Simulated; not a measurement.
**GaCl+ (quartet): correlated methods under varied settings**

Aim: run GaCl+ (quartet) at one geometry under a spread of methods and options, and see what each costs and gives.

The runs use an electronic-structure code, Gaussian basis; the settings change from run to run.

11 further runs of the same task are left out: 5 for a known fault of the program, 1 that didn't finish, 5 set aside as unsound or not needed.

**1. What is computed**

The geometry is a PBE0/def2-TZVP stationary point (not a proven minimum) of the parent state, kept for this charge and spin. No spin-orbit coupling is included. The filled d shell of Ga may be among the frozen orbitals whatever the setting's name suggests; the logs give the count.

2 atoms, charge 1, spin multiplicity 4.

Atoms are counted from 1 here; the program's logs count them from 0.

Bond lengths: Cl1–Ga2 2.089 Å.

**2. MRCISD+Q(relaxed)(5,4)/def2-SVP**

in.yaml

```yaml
crystal:
  periodic: [false, false, false]
  atoms:
    - {symbol: Cl, position_ang: [0.000000, 0.000000, 0.000000]}
    - {symbol: Ga, position_ang: [0.000000, 0.000000, 2.088600]}
basis:
  gaussian: {orbitals: def2-SVP}
total_charge: 1
magnetization: {spin_polarized: false, initial_magnetization: 3}
correlation: {method: fic_mrcisd_q_relaxed, electrons: outside_noble_gas, active_space: {window: {electrons: 5, orbitals: 4}, states: [{multiplicity: 4, weights: [1, 1, 0.5]}]}}
scf: {lower_state_search: off}
```

Started as:

```sh
> dft run in.yaml --threads 1 --pin off --events-out ev --progress --plain --max-ram 2393MiB
```

Standard output:

```text
Functional definition: HF
  name "HF"
  cite "Fock, Z. Phys. 61, 126 (1930) doi:10.1007/BF01340294"
  parent pbe
  exchange = exact_x
  correlation = 0
these checks for a lower state are left out or cut short: stability, starts, cluster_reference, orbital_swaps, neighbouring_geometries, increment
758 factors; integrals over basis functions are off by at most 2.2e-7 eV
mean field evaluation 1: about -64814.6994 eV, gradient 8.6e0 eV
mean field evaluation 2: about -64814.7291 eV, gradient 8.5e0 eV
mean field evaluation 4: about -64815.4759 eV, gradient 1.5e0 eV
mean field evaluation 8: about -64815.4898 eV, gradient 8.7e-2 eV
mean field -64815.48984058 eV, -2381.9253181242 hartree, gradient 1.4e-6 eV, S^2 3.750000; 0 other end points of the search recorded, 0 dependent functions left out
reference -64815.48984058 eV, -2381.9253181242 hartree; 25, 22 occupied and 25, 28 virtual orbitals, 758 factors
state -64815.34689060 eV, -2381.9200648094 hartree
state -64815.13265273 eV, -2381.9121917129 hartree
state -64807.49455627 eV, -2381.6314968455 hartree
contracted CI cycle   1: correlation 0.00000000 eV, 0.0000000000 hartree, residual 1.68e1 eV
contracted CI cycle   2: correlation -3.93203755 eV, -0.1444997146 hartree, residual 2.16e0 eV
contracted CI cycle   3: correlation -4.02115103 eV, -0.1477745748 hartree, residual 4.79e-1 eV
contracted CI cycle   4: correlation -4.02616434 eV, -0.1479588103 hartree, residual 1.22e-1 eV
contracted CI cycle   5: correlation -4.02657095 eV, -0.1479737529 hartree, residual 4.67e-2 eV
contracted CI cycle   6: correlation -4.02663521 eV, -0.1479761147 hartree, residual 1.79e-2 eV
contracted CI cycle   7: correlation -4.02664482 eV, -0.1479764677 hartree, residual 7.32e-3 eV
contracted CI cycle   8: correlation -4.02664615 eV, -0.1479765165 hartree, residual 2.57e-3 eV
contracted CI cycle   9: correlation -4.02664630 eV, -0.1479765221 hartree, residual 8.78e-4 eV
state -64815.34689060 eV, -2381.9200648094 hartree; corrected -64819.65313670 eV, -2382.0783164346 hartree
contracted CI cycle   1: correlation 0.00000000 eV, 0.0000000000 hartree, residual 1.68e1 eV
contracted CI cycle   2: correlation -3.93803904 eV, -0.1447202654 hartree, residual 2.19e0 eV
contracted CI cycle   3: correlation -4.02786140 eV, -0.1480211762 hartree, residual 4.97e-1 eV
contracted CI cycle   4: correlation -4.03293458 eV, -0.1482076122 hartree, residual 1.34e-1 eV
contracted CI cycle   5: correlation -4.03336970 eV, -0.1482236026 hartree, residual 4.33e-2 eV
contracted CI cycle   6: correlation -4.03342151 eV, -0.1482255064 hartree, residual 1.41e-2 eV
contracted CI cycle   7: correlation -4.03342728 eV, -0.1482257188 hartree, residual 5.50e-3 eV
contracted CI cycle   8: correlation -4.03342829 eV, -0.1482257557 hartree, residual 2.33e-3 eV
contracted CI cycle   9: correlation -4.03342843 eV, -0.1482257610 hartree, residual 8.25e-4 eV
contracted CI cycle  10: correlation -4.03342845 eV, -0.1482257615 hartree, residual 2.57e-4 eV
state -64815.13265273 eV, -2381.9121917129 hartree; corrected -64819.44162403 eV, -2382.0705434875 hartree
contracted CI cycle   1: correlation 0.00000000 eV, 0.0000000000 hartree, residual 1.71e1 eV
contracted CI cycle   2: correlation -5.18604962 eV, -0.1905838083 hartree, residual 3.52e0 eV
contracted CI cycle   3: correlation -5.42422300 eV, -0.1993365187 hartree, residual 1.01e0 eV
contracted CI cycle   4: correlation -5.45287548 eV, -0.2003894778 hartree, residual 3.62e-1 eV
contracted CI cycle   5: correlation -5.45632252 eV, -0.2005161542 hartree, residual 1.37e-1 eV
contracted CI cycle   6: correlation -5.45684688 eV, -0.2005354241 hartree, residual 5.62e-2 eV
contracted CI cycle   7: correlation -5.45698388 eV, -0.2005404586 hartree, residual 3.74e-2 eV
contracted CI cycle   8: correlation -5.45705355 eV, -0.2005430191 hartree, residual 2.75e-2 eV
contracted CI cycle   9: correlation -5.45709037 eV, -0.2005443722 hartree, residual 2.09e-2 eV
contracted CI cycle  10: correlation -5.45711236 eV, -0.2005451802 hartree, residual 1.63e-2 eV
contracted CI cycle  11: correlation -5.45712286 eV, -0.2005455661 hartree, residual 8.72e-3 eV
contracted CI cycle  12: correlation -5.45712474 eV, -0.2005456353 hartree, residual 3.04e-3 eV
contracted CI cycle  13: correlation -5.45712496 eV, -0.2005456434 hartree, residual 1.03e-3 eV
state -64807.49455627 eV, -2381.6314968455 hartree; corrected -64813.76655689 eV, -2381.8619886168 hartree
Total energy: -64818.39121567 eV, -2382.0319416922 hartree
Checks for a lower state left out: stability, starts, cluster_reference, orbital_swaps, neighbouring_geometries, increment
```

Wall time 6 s (1 thread of AMD EPYC, shared host).


**3. CCSD(T) on ROHF/cc-pVTZ**

in.yaml

```yaml
crystal:
  periodic: [false, false, false]
  atoms:
    - {symbol: Cl, position_ang: [0.000000, 0.000000, 0.000000]}
    - {symbol: Ga, position_ang: [0.000000, 0.000000, 2.088600]}
basis:
  gaussian: {orbitals: cc-pVTZ}
total_charge: 1
magnetization: {spin_polarized: false, initial_magnetization: 3}
correlation: {method: ccsd_t, electrons: outside_noble_gas}
scf: {lower_state_search: off}
```

Launched as before.

Standard output:

```text
Functional definition: HF
  name "HF"
  cite "Fock, Z. Phys. 61, 126 (1930) doi:10.1007/BF01340294"
  parent pbe
  exchange = exact_x
  correlation = 0
these checks for a lower state are left out or cut short: stability, starts, cluster_reference, orbital_swaps, neighbouring_geometries, increment
492 factors; integrals over basis functions are off by at most 1.0e-3 eV
mean field evaluation 1: about -64826.8897 eV, gradient 1.1e1 eV
mean field evaluation 2: about -64826.9664 eV, gradient 1.1e1 eV
mean field evaluation 4: about -64827.8909 eV, gradient 1.5e0 eV
mean field evaluation 8: about -64827.9148 eV, gradient 2.1e-1 eV
mean field evaluation 16: about -64827.9267 eV, gradient 1.6e-6 eV
mean field -64827.92669195 eV, -2382.3823639822 hartree, gradient 1.6e-6 eV, S^2 3.750000; 0 other end points of the search recorded, 0 dependent functions left out
19 core orbitals not correlated: weight in the atoms' cores, before any rotation towards them, 0.635 or more for the frozen orbitals, at most 0.370 for the correlated occupied ones
reference -64827.92669195 eV, -2382.3823639822 hartree; 6, 3 occupied and 52, 55 virtual orbitals, 492 factors
second order -4.73600860 eV of doubles, -0.11154404 eV of singles
cycle   1  -5.34956136 eV  change   -5.0e-1 eV  update   4.6e-2
cycle   2  -5.50711932 eV  change   -1.6e-1 eV  update   1.8e-2
cycle   3  -5.51729012 eV  change   -1.0e-2 eV  update   7.2e-3
cycle   4  -5.51530874 eV  change    2.0e-3 eV  update   3.6e-3
cycle   5  -5.51560316 eV  change   -2.9e-4 eV  update   2.3e-3
cycle   6  -5.51654162 eV  change   -9.4e-4 eV  update   1.5e-3
cycle   7  -5.51702460 eV  change   -4.8e-4 eV  update   8.9e-4
cycle   8  -5.51697236 eV  change    5.2e-5 eV  update   3.3e-4
cycle   9  -5.51694779 eV  change    2.5e-5 eV  update   1.0e-4
cycle  10  -5.51696160 eV  change   -1.4e-5 eV  update   3.8e-5
cycle  11  -5.51696343 eV  change   -1.8e-6 eV  update   1.6e-5
cycle  12  -5.51695968 eV  change    3.8e-6 eV  update   6.3e-6
perturbative correction -0.19461297 eV, -0.0071518946 hartree
Total energy: -64833.63826460 eV, -2382.5922604056 hartree
Checks for a lower state left out: stability, starts, cluster_reference, orbital_swaps, neighbouring_geometries, increment
```

Wall time 4.2 s (1 thread of AMD EPYC, shared host).

From the report: correlation -5.7116 eV; T1 0.017; largest double amplitude 0.04.

**4. HF/6-31G**

in.yaml

```yaml
crystal:
  periodic: [false, false, false]
  atoms:
    - {symbol: Cl, position_ang: [0.000000, 0.000000, 0.000000]}
    - {symbol: Ga, position_ang: [0.000000, 0.000000, 2.088600]}
basis:
  gaussian: {orbitals: 6-31G}
total_charge: 1
magnetization: {spin_polarized: true, initial_magnetization: 3}
hamiltonian: {xc: hf}
output: {orbitals: {seedname: orbitals}}
```

Launched as before.

Standard output:

```text
Functional definition: HF
  name "HF"
  cite "Fock, Z. Phys. 61, 126 (1930) doi:10.1007/BF01340294"
  parent pbe
  exchange = exact_x
  correlation = 0
395 factors; integrals over basis functions are off by at most 1.8e-4 eV
mean field evaluation 1: about -64815.4087 eV, gradient 6.7e0 eV
mean field evaluation 2: about -64815.4565 eV, gradient 6.7e0 eV
mean field evaluation 4: about -64816.1716 eV, gradient 1.2e0 eV
mean field evaluation 8: about -64816.2167 eV, gradient 2.4e-1 eV
mean field evaluation 16: about -64816.3369 eV, gradient 1.2e-1 eV
mean field evaluation 32: about -64816.1605 eV, gradient 1.1e-6 eV
mean field evaluation 64: about -64816.0930 eV, gradient 2.3e0 eV
mean field evaluation 96: about -64816.1570 eV, gradient 6.4e-1 eV
mean field evaluation 128: about -64816.3040 eV, gradient 4.2e-1 eV
mean field -64816.33705786 eV, -2381.9564527853 hartree, gradient 1.1e-5 eV, S^2 3.752015; 4 other end points of the search recorded, 0 dependent functions left out
reference -64816.33705786 eV, -2381.9564527853 hartree; 25, 22 occupied and 17, 20 virtual orbitals, 395 factors
Total energy: -64816.33705786 eV, -2381.9564527853 hartree
```

It took 4 s on 1 thread of AMD EPYC, shared host.

From the report: ⟨S²⟩ of the determinant 3.752 (pure quartet: 3.75).

[end of part 1 of 2]
